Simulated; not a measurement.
# Cd3TeI4: one candidate of a structure search, part 3 of 4

Where does this trial cell of Cd3TeI4 go when cell and atoms are let free?

DFT PBE, scalar-relativistic, plane waves, PAW.

## Step 4: Relaxation on the finer mesh

The end of the coarse run is made exact in the group found at a tolerance of 0.06 Å and reduced to its primitive cell.

File input.yaml:

```yaml
crystal:
  lattice:
    - [4.6509461615, -6.6033773342, 0.0]
    - [4.6509461615, 6.6033773342, 0.0]
    - [0.0, 0.0, 4.5478059262]
  atoms:
    - { symbol: Cd, position: [0.0, 0.5, 0.5] }
    - { symbol: Cd, position: [0.5, 0.0, 0.5] }
    - { symbol: Cd, position: [0.5, 0.5, 0.0] }
    - { symbol: Te, position: [0.0, 0.0, 0.0] }
    - { symbol: I, position: [0.2708839483, 0.7291160517, 0.0] }
    - { symbol: I, position: [0.7291160517, 0.2708839483, 0.0] }
    - { symbol: I, position: [0.7261257705, 0.7261257705, 0.5] }
    - { symbol: I, position: [0.2738742295, 0.2738742295, 0.5] }
basis:
  ecutwfc: 420
kpoints:
  mp_grid: { grid: [6, 6, 8] }
hamiltonian:
  xc: pbe
scf:
  occupations: { method: gaussian, width: 0.1 }
output:
  forces: true
  stress: true
  eigenvalues: true
relax:
  adjacent_minimum: "off"
  f_tol: 0.01
  max_steps: 80
  cell: { stress_tol: 0.05 }
```

The run is started by

```console
$ dft run input.yaml --threads 1 --pin off --max-ram 2560MiB --backend cpu --events-out ev --progress --plain --runs-dir out
```

Log:

```text
Warning: RAYON_NUM_THREADS=1 ignored (pool sized by the plan → 1); use --threads N
Engine: dft, x86_64-unknown-linux-gnu
Pseudopotentials: kind: paw
Pseudopotential: Cd, paw, valence charge 20, recommended cutoff 420 eV (normal), Cd.paw
Pseudopotential: Te, paw, valence charge 16, recommended cutoff 420 eV (normal), Te.paw
Pseudopotential: I, paw, valence charge 17, recommended cutoff 420 eV (normal), I.paw
Functional definition: PBE
  parameter kappa = 0.804
  parameter beta = 0.06672455060314922
  exchange = pbe_x(kappa = kappa, mu = beta*pi^2/3)
  correlation = pbe_c(beta = beta)
Crystal: 8 atoms, lattice volume = 279.344 Å³
Basis set: ecut = 420 eV, 5499 PW (Γ), exchange–correlation on 108×108×64 points (8 copies of the dense FFT grid, shifted against one another)
Bands: 87, of which v1, the nominal top of the filled ones, is band 72 counted from 1 (71 counted from 0)
Symmetry: 8 space group operations
Space group: Cmmm (ITA 65), of the structure as read, at distance tolerance 6.5e-5 Å
k-points: 65 of 288
Non-local potential: Cd, projectors of the file, l = 0: 3, l = 1: 2, l = 2: 2, l = 3: 1
Non-local potential: Te, projectors of the file, l = 0: 2, l = 1: 2, l = 2: 2, l = 3: 2
Non-local potential: I, projectors of the file, l = 0: 2, l = 1: 2, l = 2: 2, l = 3: 2
PAW form: soft (Blöchl's): semilocal exchange-correlation on the pseudo side does not see the compensation charge
PAW one-centre angular grid: Cd, 590 points (default); XC on 64 Gauss nodes
PAW one-centre angular grid: Te, 590 points (default); XC on 64 Gauss nodes
PAW one-centre angular grid: I, 590 points (default); XC on 64 Gauss nodes
Initial density: superposition of atomic densities (neutral atoms: chi_scale 0, normalization atom), corrected by the library's trained network
Initial wavefunctions: pseudopotential atomic-orbital guess
Functional: x = pbe(κ = 0.804, μ = 0.2195149727645171), c = pbe(β = 0.06672455060314922)
SCF iter   1: F=—  HF=-61795.335574 eV  |F-HF|=—  |Δ(HF+E_count)|=         —  Δρ=2.40e-3  dr2=5.73e-2  ethr=1.77e-3  ⟨swp⟩=7.0  Hψ=22057  notcnv=0  defer=118
preconditioner: auto → LDOS  [metal: Δε(μ)=0.008 eV  Ē_g=10.677 eV  σ=0.100 eV  W_gap=0.05  n_scr=64 (ndim 8)  ℏωp=18.6 eV  f_vac=0.074  D(μ)=7.59/eV (n_scr^D=56)  β→1.0]
SCF iter   2: F=—  HF=-61795.327546 eV  |F-HF|=—  |Δ(HF+E_count)|=   8.03e-3  Δρ=1.32e-3  dr2=6.65e-3  ethr=3.98e-5  ⟨swp⟩=2.0  Hψ=9206  notcnv=0  defer=190
SCF iter   3: F=—  HF=-61795.327128 eV  |F-HF|=—  |Δ(HF+E_count)|=   4.18e-4  Δρ=7.76e-4  dr2=2.18e-3  ethr=4.62e-6  ⟨swp⟩=2.0  Hψ=9081  notcnv=0  defer=190
SCF iter   4: F=—  HF=-61795.326648 eV  |F-HF|=—  |Δ(HF+E_count)|=   4.80e-4  Δρ=1.83e-4  dr2=2.21e-4  ethr=1.51e-6  ⟨swp⟩=2.0  Hψ=8803  notcnv=0  defer=190
SCF iter   5: F=—  HF=-61795.326615 eV  |F-HF|=—  |Δ(HF+E_count)|=   3.23e-5  Δρ=7.25e-5  dr2=4.30e-5  ethr=1.54e-7  ⟨swp⟩=2.0  Hψ=7184  notcnv=0  defer=190
SCF iter   6: F=—  HF=-61795.326830 eV  |F-HF|=—  |Δ(HF+E_count)|=   2.15e-4  Δρ=3.23e-5  dr2=9.41e-6  ethr=2.99e-8  ⟨swp⟩=2.0  Hψ=6793  notcnv=0  defer=190
SCF iter   7: F=—  HF=-61795.326829 eV  |F-HF|=—  |Δ(HF+E_count)|=   1.41e-6  Δρ=1.57e-5  dr2=8.26e-7  ethr=6.54e-9  ⟨swp⟩=2.5  Hψ=7955  notcnv=0  defer=190
SCF iter   8: F=—  HF=-61795.326829 eV  |F-HF|=—  |Δ(HF+E_count)|=   6.30e-8  Δρ=5.87e-6  dr2=1.59e-7  ethr=5.74e-10  ⟨swp⟩=2.0  Hψ=8889  notcnv=0  defer=190
SCF iter   9: F=-61795.326829 eV  HF=-61795.326829 eV  |F-HF|=7.28e-11  |Δ(HF+E_count)|=   2.62e-8  Δρ=1.43e-6  dr2=8.37e-9  ethr=6.94e-11  ⟨swp⟩=12.3  Hψ=28010  notcnv=0
SCF 1 converged in 9 iterations: F = -61795.326829 eV  dr2 = 8.37e-9
relax step   1: F+E_penalty+E_count = -61795.32682891 eV  Δ(F+E_penalty+E_count) = +0.000e0 eV  max|allowed force component| = 8.237e-2 eV/Å  Δτ_max = 0.0000 Å  P = +0.172 GPa  Ω = 279.344 Å³  (9 SCF iters, dr2 threshold 1.00e-7 eV, accepted)
[... from here on, the SCF cycles and remarks between the steps are left out ...]
relax step   2: F+E_penalty+E_count = -61795.33163882 eV  Δ(F+E_penalty+E_count) = -4.810e-3 eV  max|allowed force component| = 1.871e-2 eV/Å  Δτ_max = 0.0209 Å  P = -0.009 GPa  Ω = 280.909 Å³  energy of the carried Pulay correction = -2.745e-4 eV  (7 SCF iters, dr2 threshold 5.18e-7 eV, accepted)
relax step   3: F+E_penalty+E_count = -61795.33520940 eV  Δ(F+E_penalty+E_count) = -3.571e-3 eV  max|allowed force component| = 2.839e-2 eV/Å  Δτ_max = 0.0121 Å  P = -0.050 GPa  Ω = 281.326 Å³  energy of the carried Pulay correction = -3.473e-4 eV  (7 SCF iters, dr2 threshold 1.71e-7 eV, accepted)
relax step   4: F+E_penalty+E_count = -61795.35564128 eV  Δ(F+E_penalty+E_count) = -2.043e-2 eV  max|allowed force component| = 1.823e-1 eV/Å  Δτ_max = 0.0465 Å  P = +0.058 GPa  Ω = 282.758 Å³  energy of the carried Pulay correction = -5.968e-4 eV  (9 SCF iters, dr2 threshold 1.32e-7 eV, accepted)
relax step   5: F+E_penalty+E_count = -61795.40015513 eV  Δ(F+E_penalty+E_count) = -4.451e-2 eV  max|allowed force component| = 1.853e-1 eV/Å  Δτ_max = 0.0055 Å  P = +0.393 GPa  Ω = 285.486 Å³  energy of the carried Pulay correction = -1.068e-3 eV  (7 SCF iters, dr2 threshold 8.00e-7 eV, accepted)
relax step   6: F+E_penalty+E_count = -61795.42091198 eV  Δ(F+E_penalty+E_count) = -2.076e-2 eV  max|allowed force component| = 5.644e-2 eV/Å  Δτ_max = 0.0424 Å  P = +0.453 GPa  Ω = 291.837 Å³  energy of the carried Pulay correction = -2.149e-3 eV  (6 SCF iters, dr2 threshold 8.00e-7 eV, accepted)
relax step   7: F+E_penalty+E_count = -61795.45847422 eV  Δ(F+E_penalty+E_count) = -3.756e-2 eV  max|allowed force component| = 4.792e-2 eV/Å  Δτ_max = 0.0654 Å  P = +0.172 GPa  Ω = 293.118 Å³  energy of the carried Pulay correction = -2.364e-3 eV  (6 SCF iters, dr2 threshold 8.00e-7 eV, accepted)
relax step   8: F+E_penalty+E_count = -61795.46272293 eV  Δ(F+E_penalty+E_count) = -4.249e-3 eV  max|allowed force component| = 5.068e-2 eV/Å  Δτ_max = 0.0333 Å  P = -0.064 GPa  Ω = 297.419 Å³  energy of the carried Pulay correction = -3.079e-3 eV  (7 SCF iters, dr2 threshold 1.70e-7 eV, accepted)
relax step   9: F+E_penalty+E_count = -61795.46354639 eV  Δ(F+E_penalty+E_count) = -8.235e-4 eV  max|allowed force component| = 3.143e-2 eV/Å  Δτ_max = 0.0403 Å  P = +0.089 GPa  Ω = 296.230 Å³  energy of the carried Pulay correction = -2.882e-3 eV  (8 SCF iters, dr2 threshold 1.61e-7 eV, accepted)
relax step  10: F+E_penalty+E_count = -61795.46546777 eV  Δ(F+E_penalty+E_count) = -1.921e-3 eV  max|allowed force component| = 8.861e-3 eV/Å  Δτ_max = 0.0144 Å  P = +0.041 GPa  Ω = 296.872 Å³  energy of the carried Pulay correction = -2.989e-3 eV  (7 SCF iters, dr2 threshold 9.14e-8 eV, accepted)
relax step  11: F+E_penalty+E_count = -61795.46835800 eV  Δ(F+E_penalty+E_count) = -2.890e-3 eV  max|allowed force component| = 3.052e-2 eV/Å  Δτ_max = 0.0240 Å  P = -0.008 GPa  Ω = 297.965 Å³  energy of the carried Pulay correction = -3.169e-3 eV  (8 SCF iters, dr2 threshold 3.75e-8 eV, accepted)
relax step  12: F+E_penalty+E_count = -61795.46889839 eV  Δ(F+E_penalty+E_count) = -5.404e-4 eV  max|allowed force component| = 1.451e-2 eV/Å  Δτ_max = 0.0104 Å  P = -0.008 GPa  Ω = 297.737 Å³  energy of the carried Pulay correction = -3.132e-3 eV  (6 SCF iters, dr2 threshold 5.82e-8 eV, accepted)
relax step  13: F+E_penalty+E_count = -61795.46898257 eV  Δ(F+E_penalty+E_count) = -8.417e-5 eV  max|allowed force component| = 1.243e-2 eV/Å  Δτ_max = 0.0165 Å  P = -0.036 GPa  Ω = 298.034 Å³  energy of the carried Pulay correction = -3.181e-3 eV  (8 SCF iters, dr2 threshold 1.32e-8 eV, accepted)
relax step  14: F+E_penalty+E_count = -61795.46921728 eV  Δ(F+E_penalty+E_count) = -2.347e-4 eV  max|allowed force component| = 1.241e-3 eV/Å  Δτ_max = 0.0069 Å  P = +0.001 GPa  Ω = 297.688 Å³  energy of the carried Pulay correction = -3.124e-3 eV  (7 SCF iters, dr2 threshold 1.08e-8 eV, accepted)
relax step  15: F+E_penalty+E_count = -61795.48536888 eV  Δ(F+E_penalty+E_count) = -1.615e-2 eV  max|allowed force component| = 1.108e-3 eV/Å  Δτ_max = 0.0000 Å  P = +0.125 GPa  Ω = 297.688 Å³  stress off target by 3.50e-1 GPa  SCF on the basis re-selected at this cell (its energy is not comparable with the rows above)  (9 SCF iters)
relax step  16: F+E_penalty+E_count = -61795.49039646 eV  Δ(F+E_penalty+E_count) = -5.028e-3 eV  max|allowed force component| = 1.756e-2 eV/Å  Δτ_max = 0.0152 Å  P = +0.026 GPa  Ω = 301.053 Å³  energy of the carried Pulay correction = -5.452e-4 eV  (7 SCF iters, dr2 threshold 3.06e-7 eV, accepted)
relax step  17: F+E_penalty+E_count = -61795.49176650 eV  Δ(F+E_penalty+E_count) = -1.370e-3 eV  max|allowed force component| = 9.116e-2 eV/Å  Δτ_max = 0.0395 Å  P = +0.092 GPa  Ω = 309.100 Å³  energy of the carried Pulay correction = -1.818e-3 eV  (7 SCF iters, dr2 threshold 1.39e-7 eV, accepted)
relax step  18: F+E_penalty+E_count = -61795.49613169 eV  Δ(F+E_penalty+E_count) = -4.365e-3 eV  max|allowed force component| = 4.189e-3 eV/Å  Δτ_max = 0.0307 Å  P = +0.027 GPa  Ω = 308.849 Å³  energy of the carried Pulay correction = -1.779e-3 eV  (7 SCF iters, dr2 threshold 5.19e-7 eV, accepted)
relax step  19: F+E_penalty+E_count = -61795.49618010 eV  Δ(F+E_penalty+E_count) = -4.841e-5 eV  max|allowed force component| = 3.289e-4 eV/Å  Δτ_max = 0.0008 Å  P = -0.001 GPa  Ω = 309.037 Å³  energy of the carried Pulay correction = -1.810e-3 eV  (6 SCF iters, dr2 threshold 8.15e-9 eV, accepted)
relax step  20: F+E_penalty+E_count = -61795.49774598 eV  Δ(F+E_penalty+E_count) = -1.566e-3 eV  max|allowed force component| = 3.018e-4 eV/Å  Δτ_max = 0.0000 Å  P = -0.005 GPa  Ω = 309.037 Å³  stress off target by 7.67e-3 GPa  SCF on the basis re-selected at this cell (its energy is not comparable with the rows above)  (9 SCF iters)
basis re-selected at this cell: Δ(F+E_penalty+E_count) = -1.566e-3 eV, ΔP = -0.004 GPa vs the last step (what re-selecting the basis moved, of the pressure what is left beyond the Pulay correction that the steps carried, after the strain that the cell walked since its last selection, with what the two solves' SCF thresholds leave and, on support functions, any second-order correction that the steps lacked; it is no measure of the basis error at this ecutwfc). The dense FFT grid was sized anew with the basis: this SCF ran on 64×64×30 points, the steps before it on 60×60×30, so part of this shift can come from that change (see relax.cell in the input reference). This SCF's stress stands 7.67e-3 GPa from its target on what of the cell is left free (relax.cell.stress_tol is 5.00e-2 GPa) and its largest allowed force component is 3.02e-4 eV/Å (relax.f_tol is 1.00e-2 eV/Å): within both
SCF converged after 9 iterations
Free energy (F): -61795.497746 eV
Harris-Foulkes:  -61795.497746 eV  (|F-HF|=1.46e-11)
Internal energy: -61795.477832 eV  (E = F + TS)
E sigma→0 (E₀):  -61795.487789 eV
Entropy (-TS):   -0.019914 eV (-2.489 meV/atom)
Fermi energy:    6.926768 eV
--- Per-component energies (eV) ---
  E_band       = -3437.784107
  E_kinetic    = 2447.366864
  E_local      = -21591.836225  (includes V_loc(G=0)·N_el)
  E_nonlocal   = -577.499436
  E_hartree    = 10611.919600
  E_xc         = -1162.625774
  E_vxc        = -1277.345111  (∫ρ·V_xc dr)
  E_paw        = -36173.974747  (= ΣΔE_a)
  E_vpaw       = -3662.308987  (= ΣTr[D̂ρ^β])
  E_aug_tail   = -0.000206  (compensation charges beyond the density's cutoff)
  E_ewald      = -15348.827907
  E_smearing   = -0.019914  (= −TS)
  E_closure    = 0.000000  (closes the sum)
  Σ components = -61795.497746   (vs F -61795.497746, Δ=0.00e0)
--- Forces (eV/Å), atoms counted from 1 ---
  atom   1  Cd     0.00000000    -0.00000000     0.00000000
  atom   2  Cd     0.00000000    -0.00000000     0.00000000
  atom   3  Cd     0.00000000    -0.00000000     0.00000000
  atom   4  Te    -0.00000000     0.00000000     0.00000000
  atom   5  I     -0.00000000     0.00030185     0.00000000
  atom   6  I      0.00000000    -0.00030185     0.00000000
  atom   7  I      0.00015968    -0.00000000     0.00000000
  atom   8  I     -0.00015968     0.00000000     0.00000000
  max |Σ_I F_I| component: 5.42e-20 eV/Å
--- Stress (GPa, compression-positive) ---
       -0.003909       0.000000      -0.000000
        0.000000      -0.007667      -0.000000
       -0.000000      -0.000000      -0.004311
  P = ⅓ Tr σ = -0.0053 GPa (-0.053 kbar)
--- Band table (eV; the first three rows and the last of 65) ---
  k-point 0: bands = ["-95.7701", "-95.7701", "-95.7204", "-56.8593", "-56.8593", "-56.8211", "-56.8210", "-56.8200", "-56.8200", "-56.7992", "-56.7783", "-56.7717", "-38.9771", "-38.9768", "-38.9737", "-38.9737", "-38.8575", "-38.8575", "-38.8534", "-38.8532", "-38.8528", "-38.8527", "-38.8508", "-38.8508", "-38.8150", "-38.8148", "-38.7626", "-38.7626", "-38.7534", "-38.7534", "-38.7263", "-38.7262", "-29.7909", "-29.7878", "-29.5075", "-29.4944", "-29.4066", "-6.8389", "-6.5016", "-6.3918", "-6.2879", "-3.2918", "-1.8348", "-1.7827", "-1.7730", "-1.7018", "-1.6874", "-1.6811", "-1.6485", "-1.6346", "-1.6294", "-1.6239", "-1.6212", "-1.6204", "-1.5942", "-1.5769", "-1.5431", "1.6325", "2.4665", "2.7181", "3.1620", "3.2323", "3.8550", "3.9019", "4.1474", "4.2143", "4.3889", "4.4308", "4.6770", "5.2271", "6.1605", "6.7116", "6.7912", "7.6049", "8.7342", "9.0612", "9.2440", "10.3257", "10.5409", "10.6961", "11.4780", "11.7332", "11.8629", "12.0547", "12.3793", "13.2447", "13.3594"]
[... 3 lines left out ...]
--- Relaxed structure (18 steps of the walk, 18 accepted, 2 SCFs on fresh bases) ---
  F+E_penalty+E_count = -61795.49774598 eV   max|allowed force component| = 3.018e-4 eV/Å   (the final SCF, on the basis selected at the relaxed cell)
  cell:  # Å, volume = 309.0372 Å³
    - [4.381365870683448, -7.89936228221477, 0.0]
    - [4.381365870683448, 7.89936228221477, 0.0]
    - [0.0, 0.0, 4.464565419259184]
  atoms:
    - { symbol: Cd, position: [-5.551115123125783e-17, 0.5, 0.5] }
    - { symbol: Cd, position: [0.5, -5.551115123125783e-17, 0.5] }
    - { symbol: Cd, position: [0.5, 0.5, 0.0] }
    - { symbol: Te, position: [6.662807427831624e-20, 9.946588189140658e-20, 0.0] }
    - { symbol: I, position: [0.26968952934339496, 0.730310470656605, 0.0] }
    - { symbol: I, position: [0.730310470656605, 0.26968952934339496, 0.0] }
    - { symbol: I, position: [0.7398967601429993, 0.7398967601429993, 0.5] }
    - { symbol: I, position: [0.2601032398570008, 0.2601032398570008, 0.5] }
```

Wall time 17 min (1 thread of Intel Xeon 6975P-C (Granite Rapids), shared host); peak memory 1.4 GiB.

The steps of the relaxation:

```csv
step,energy from step 1 (eV/cell),largest force component (eV/Å),pressure (GPa),volume (Å³)
1,0.0000,0.0824,0.17,279.34
2,-0.0048,0.0187,-0.01,280.91
3,-0.0084,0.0284,-0.05,281.33
4,-0.0288,0.1823,0.06,282.76
5,-0.0733,0.1853,0.39,285.49
6,-0.0941,0.0564,0.45,291.84
7,-0.1316,0.0479,0.17,293.12
8,-0.1359,0.0507,-0.06,297.42
9,-0.1367,0.0314,0.09,296.23
10,-0.1386,0.0089,0.04,296.87
11,-0.1415,0.0305,-0.01,297.97
12,-0.1421,0.0145,-0.01,297.74
13,-0.1422,0.0124,-0.04,298.03
14,-0.1424,0.0012,0.00,297.69
15,-0.1585,0.0011,0.12,297.69
16,-0.1636,0.0176,0.03,301.05
17,-0.1649,0.0912,0.09,309.10
18,-0.1693,0.0042,0.03,308.85
19,-0.1694,0.0003,0.00,309.04
20,-0.1709,0.0003,-0.01,309.04
```

Step 1 is the start. Steps 15, 20 each repeat the geometry before them on a plane-wave basis chosen anew, so the energy can jump there without any move.

Lengths and angles in the start's conventional setting:

|  | before | after | change |
| --- | --- | --- | --- |
| a (Å) | 9.302 | 8.763 | -5.8 % |
| b (Å) | 13.207 | 15.799 | +19.6 % |
| c (Å) | 4.548 | 4.465 | -1.8 % |
| volume (Å³/atom) | 34.92 | 38.63 | +10.6 % |
| shortest distance (Å) | 3.026 | 3.066 | +1.3 % |
| space group (0.01 Å) | Cmmm | Cmmm | same |

The end holds layers, chains or molecules that no bond joins, and this functional has no dispersion term, so the space between them comes out too large.

Forces and stress were held to the start's 8 operations: a distortion of lower symmetry was not tested.

## Step 5: A further run, with the input changed

File input.yaml:

```yaml
crystal:
  lattice:
    - [4.3813658707, -7.8993622822, 0.0]
    - [4.3813658707, 7.8993622822, 0.0]
    - [0.0, 0.0, 4.4645654193]
  atoms:
    - { symbol: Cd, position: [0.0, 0.5, 0.5] }
    - { symbol: Cd, position: [0.5, 0.0, 0.5] }
    - { symbol: Cd, position: [0.5, 0.5, 0.0] }
    - { symbol: Te, position: [0.0, 0.0, 0.0] }
    - { symbol: I, position: [0.2696895293, 0.7303104707, 0.0] }
    - { symbol: I, position: [0.7303104707, 0.2696895293, 0.0] }
    - { symbol: I, position: [0.7398967601, 0.7398967601, 0.5] }
    - { symbol: I, position: [0.2601032399, 0.2601032399, 0.5] }
basis:
  ecutwfc: 420
kpoints:
  mp_grid: { grid: [6, 6, 8] }
hamiltonian:
  xc: pbe
  hubbard: { sites: [{ species: I, l: p, u_eff: -5.0 }] }
scf:
  occupations: { method: gaussian, width: 0.1 }
  max_iter: 100
output:
  forces: true
  eigenvalues: true
  stress: true
```

The run is started by

```console
$ dft run input.yaml --threads 1 --pin off --max-ram 2560MiB --backend cpu --events-out ev --progress --plain --runs-dir out
```

Log, cut to the lines that bear on the results:

```text
Warning: RAYON_NUM_THREADS=1 ignored (pool sized by the plan → 1); use --threads N
Cd: projections on atomic orbitals take those of the free atom [Ar 3d10] 4s2 4p6 4d10 5s2, of charge +0.00 (hamiltonian.pseudopotentials.projection_atoms); the dataset's partial waves leave at most 1.3e-5 of an orbital's norm unspanned inside its sphere
[...]
  atom   5  I      0.00000000    -0.06364579     0.00000000
  atom   6  I      0.00000000     0.06364579     0.00000000
  atom   7  I      0.14882720     0.00000000     0.00000000
  atom   8  I     -0.14882720     0.00000000     0.00000000
[...]
--- Stress (GPa, compression-positive) ---
        0.014208       0.000000       0.000000
        0.000000      -0.779487       0.000000
        0.000000       0.000000       0.122897
  P = ⅓ Tr σ = -0.2141 GPa (-2.141 kbar)
--- Band table (eV; the first three rows and the last of 65) ---
[...]
Occupation matrices written to <dir>
```

Run time: 82 s. Hardware: 1 thread of Intel Xeon 6975P-C (Granite Rapids), shared host; peak memory 2.1 GiB.

## Step 6: Can this result be trusted?

The program finished normally. That alone doesn't make the input a sound one.

In the input, hamiltonian.hubbard.sites is [{species: I, l: p, u_eff: -5.0}]. The U is negative: it rewards fractional occupations of the shell, where a positive U penalises them, and shifts its filled levels up and its empty ones down.

To undo it: delete hamiltonian.hubbard.sites.

```csv
run,ending,energy change,pressure (GPa),gap (eV),force (eV/Å),cycles,time
step 4,converged,0,0.0,0.00,0.00,-,17 min
altered,converged,-750.8 meV/atom (Hubbard term changed: no physical gain or loss),-0.2,0.00,0.15,12,82 s
```

Changing the Hubbard U moves the energy by -750.8 meV/atom, and the largest force goes from 0.00 to 0.15 eV/Å. The U term adds an energy of its own, so the shift says nothing about which run is better.

(Continued in part 4 of 4.)
